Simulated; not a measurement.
YbH3:

```xyz
4
Lattice="0.0000 2.6050 2.6050 2.6050 0.0000 2.6050 2.6050 2.6050 0.0000" Properties=species:S:1:pos:R:3 pbc="T T T"
Yb    0.0000    0.0000    0.0000
H     2.6050    2.6050    2.6050
H     1.3025    1.3025    1.3025
H     3.9075    3.9075    3.9075
```

The cell comes from a database or a generator and needn't be the stable form of this composition.

Alike in all runs: program unnamed; functional PBE; potentials or basis built-in PAW; cutoff 420 eV (not typed: the program's choice for these potentials); k mesh 7 × 7 × 7; occupations fermi-dirac, width 0.05 eV.

The same cell was started in several ways:

| start | free energy over the lowest (meV/atom) | net moment (μB) | site or absolute moments (μB) | gap |
| --- | --- | --- | --- | --- |
| collinear spin, ferromagnetic start of up to 0.5 μB; fixed moment 0.5 | 7.6 | 0.50 | Yb +0.41; H +0.03, +0.02 | - |
| collinear spin, ferromagnetic start of up to 1.5 μB; fixed moment 1.5 | 308.8 | 1.50 | Yb +0.78; H +0.24, +0.11 | - |
| collinear spin, ferromagnetic start of up to 1.2 μB; fixed moment 1.2 | 162.9 | 1.20 | Yb +0.67; H +0.20, +0.09 | - |
| collinear spin, program default start; fixed moment 0 | 0.0 | 0.00 | - | - |
| collinear spin, ferromagnetic start of up to 0.2 μB; fixed moment 0.2 | 1.6 | 0.20 | Yb +0.18; H +0.01, +0.00 | - |
| collinear spin, ferromagnetic start of up to 2 μB; fixed moment 2 | 579.1 | 2.00 | Yb +0.96; H +0.29, +0.16 | - |
| collinear spin, ferromagnetic start of up to 1 μB; fixed moment 1 | 75.1 | 1.00 | Yb +0.60; H +0.18, +0.07 | - |
| collinear spin, ferromagnetic start of up to 0.8 μB; fixed moment 0.8 | 30.7 | 0.80 | Yb +0.55; H +0.10, +0.05 | - |

All polarised runs hold their moment fixed, so the table maps the energy against it. A still lower state may exist.

Caveats: spin-orbit coupling is left out, which moves the levels of the heavy elements; the total moment is fixed, so each spin has its own Fermi level; without U or exact exchange the f levels are misplaced, which can close gaps and shift moments and volumes.

Run times: 8 timed runs behind this (PBE single point; inputs of 4 atoms) took 0.82 to 1.6 s of wall time each (median 1.4 s), on 2 threads of Arm Neoverse V2. Launch command: `dft run input.yaml --threads 2 --pin off --max-ram 5632MiB --backend cpu --events-out ev --progress --plain --runs-dir out`. The hosts were shared, and the program was a development build.
